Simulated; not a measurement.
# C4H2Cl2Hf: a few steps of dynamics

What does C4H2Cl2Hf do in its first 30 fs with a Langevin thermostat, with the temperature set to 700 K?

Computed with an electronic-structure code, Gaussian basis. Level: r2SCAN/def2-SVP with D3(BJ) dispersion.

### 1 The geometry

An earlier PBE0-D4 in a triple-zeta def2 set relaxation fixed the geometry. Hf takes the def2 core potential; no spin-orbit term is included.

SMILES `C#[C][Hf]([Cl])([Cl])[C]#C`, 9 atoms, charge 0, spin multiplicity 1.

Atoms are counted from 1 here; the program's logs count them from 0.

Bond lengths: C1–C2 1.215 Å, C1–H8 1.068 Å, C2–Hf3 2.157 Å, Hf3–Cl4 2.325 Å, Hf3–Cl5 2.325 Å, Hf3–C6 2.157 Å, C6–C7 1.215 Å, C7–H9 1.068 Å. Angles: C2–C1–H8 180.0°, C1–C2–Hf3 179.3°, C2–Hf3–Cl4 109.2°, C2–Hf3–Cl5 109.2°, C2–Hf3–C6 108.0°, Cl4–Hf3–Cl5 111.9°, Cl4–Hf3–C6 109.2°, Cl5–Hf3–C6 109.2°, Hf3–C6–C7 179.3°, C6–C7–H9 180.0°.

### 2 The run

File in.yaml:

```yaml
crystal:
  periodic: [false, false, false]
  atoms:
    - {symbol: C, position_ang: [1.014385, -2.685741, 0.309638]}
    - {symbol: C, position_ang: [0.635517, -1.634725, -0.168548]}
    - {symbol: Hf, position_ang: [-0.042133, 0.239982, -0.991712]}
    - {symbol: Cl, position_ang: [-1.893879, -0.143443, -2.344778]}
    - {symbol: Cl, position_ang: [1.700849, 1.234352, -2.166539]}
    - {symbol: C, position_ang: [-0.614311, 1.519285, 0.647599]}
    - {symbol: C, position_ang: [-0.933612, 2.228361, 1.581457]}
    - {symbol: H, position_ang: [1.347051, -3.608699, 0.730503]}
    - {symbol: H, position_ang: [-1.213866, 2.850616, 2.402370]}
basis:
  gaussian: {orbitals: def2-SVP}
hamiltonian: {xc: {name: r2SCAN}, dispersion: d3bj}
md: {timestep: 1 fs, n_steps: 30, ensemble: nvt_langevin, temperature: 700, initial_velocities: maxwell_boltzmann, friction: 0.01, seed: 895}
```

Launch:

```bash
$ dft run in.yaml --threads 4 --pin off --events-out ev --progress --plain --max-ram 11315MiB
```

The program printed, cut to the lines that bear on the results:

```text
Warning: the engine holds no damping parameters fitted to this dispersion correction and functional, so the run takes those fitted to r2scan beside the three-body term, which d3bj leaves out (hamiltonian.dispersion, under Limitations)
Functional definition: r2SCAN
  name "r2SCAN"
  cite "Furness, Kaplan, Ning, Perdew & Sun, J. Phys. Chem. Lett. 11, 8208 (2020) doi:10.1021/acs.jpclett.0c02405"
  cite "Furness, Kaplan, Ning, Perdew & Sun, J. Phys. Chem. Lett. 11, 9248 (2020) doi:10.1021/acs.jpclett.0c03077"
  parent r2scan
[...]
1452 factors; their error is unknown
[...]
mean field -30519.19658506 eV, -1121.5597878464 hartree, gradient 6.8e-5 eV, S^2 0.000000; 0 other end points of the search recorded, 0 dependent functions left out
[...]
reference -30519.19660930 eV, -1121.5597887374 hartree; 36, 36 occupied and 98, 98 virtual orbitals, 1452 factors
md step     0: t =     0.00 fs  T =   622.2 K  F+E_penalty+E_count = -30519.27869506 eV  E_kin = 0.723856 eV  (31 SCF iters)
[...]
md step     7: t =     7.00 fs  T =   342.5 K  F+E_penalty+E_count = -30518.99089215 eV  E_kin = 0.398394 eV  (35 SCF iters, 3 dispersion substeps)
[...]
md step    14: t =    14.00 fs  T =   227.8 K  F+E_penalty+E_count = -30518.96850804 eV  E_kin = 0.264989 eV  (35 SCF iters, 3 dispersion substeps)
[...]
md step    21: t =    21.00 fs  T =   273.1 K  F+E_penalty+E_count = -30518.91573332 eV  E_kin = 0.317757 eV  (34 SCF iters, 3 dispersion substeps)
[...]
md step    28: t =    28.00 fs  T =   364.2 K  F+E_penalty+E_count = -30518.99512125 eV  E_kin = 0.423674 eV  (35 SCF iters, 3 dispersion substeps)
[...]
md step    29: t =    29.00 fs  T =   298.9 K  F+E_penalty+E_count = -30518.92528411 eV  E_kin = 0.347757 eV  (34 SCF iters, 3 dispersion substeps)
[...]
md step    30: t =    30.00 fs  T =   190.8 K  F+E_penalty+E_count = -30518.82834238 eV  E_kin = 0.222017 eV  (55 SCF iters, 3 dispersion substeps)
Total energy: -30518.82836656 eV, -1121.5462560662 hartree
Atom 0 at     0.901325    -2.743884     0.302139 Å, force     0.685517    -5.135168     2.162169 eV/Å
Atom 1 at     0.808980    -1.654571    -0.136113 Å, force    -1.252911     6.519929    -2.834396 eV/Å
Atom 2 at    -0.026405     0.234786    -1.016993 Å, force    -0.427656    -0.841389     0.014872 eV/Å
Atom 3 at    -2.039912    -0.100954    -2.351639 Å, force     1.033596     0.105276     0.671835 eV/Å
Atom 4 at     1.672687     1.329847    -2.193117 Å, force    -0.091511    -0.048164     0.046265 eV/Å
Atom 5 at    -0.536387     1.513617     0.659248 Å, force    -0.337996    -0.458796     0.097414 eV/Å
Atom 6 at    -1.009154     2.128729     1.623294 Å, force     1.054921    -0.784676    -1.842333 eV/Å
Atom 7 at     1.060157    -3.708398     0.724051 Å, force     0.001554    -0.461610     0.160932 eV/Å
Atom 8 at    -1.160912     2.937146     2.256621 Å, force    -0.665514     1.104596     1.523242 eV/Å
Dipole moment:     0.020075    -0.056416     0.396629 e Å
```

It took 2.7 min on 4 threads of Arm Neoverse V1, shared host.

### 3 The trajectory

Every 2 steps, with energies from the start:

```csv
time (fs),T (K),potential (meV),C1–C2 (Å)
0.0,622,0.0,1.215
2.0,533,78.2,1.262
4.0,419,195.0,1.293
6.0,350,311.9,1.292
8.0,367,202.3,1.267
10.0,444,131.0,1.226
12.0,276,303.2,1.188
14.0,228,310.2,1.178
16.0,289,231.7,1.200
18.0,390,156.2,1.249
20.0,355,266.2,1.295
22.0,269,365.9,1.312
24.0,361,257.1,1.291
26.0,364,242.6,1.249
28.0,364,283.6,1.200
30.0,191,450.4,1.178
```

Positions (Å) and forces (eV/Å) at 30.0 fs:

```xyz
9

C     0.901   -2.744    0.302    0.686   -5.135    2.162
C     0.809   -1.655   -0.136   -1.253    6.520   -2.834
Hf   -0.026    0.235   -1.017   -0.428   -0.841    0.015
Cl   -2.040   -0.101   -2.352    1.034    0.105    0.672
Cl    1.673    1.330   -2.193   -0.092   -0.048    0.046
C    -0.536    1.514    0.659   -0.338   -0.459    0.097
C    -1.009    2.129    1.623    1.055   -0.785   -1.842
H     1.060   -3.708    0.724    0.002   -0.462    0.161
H    -1.161    2.937    2.257   -0.666    1.105    1.523
```

### 4 Outcome

| quantity | value |
| --- | --- |
| length | 30 steps of 1.0 fs |
| temperature, first and last frame | 622, 191 K |
| temperature, second half | mean 334 K, from 191 to 426 K |
| swing of the potential | 450 meV |
| range of C1–C2 | 1.178 to 1.312 Å |

What this shows: The temperature starts at 622 K and ranges from 191 to 633 K; in so small a system it swings widely. The first value differs from the one set because the log counts other degrees of freedom than the draw of velocities did. C1–C2 swings most, by 0.13 Å; no bond breaks. A run of 30 fs gives no averages.
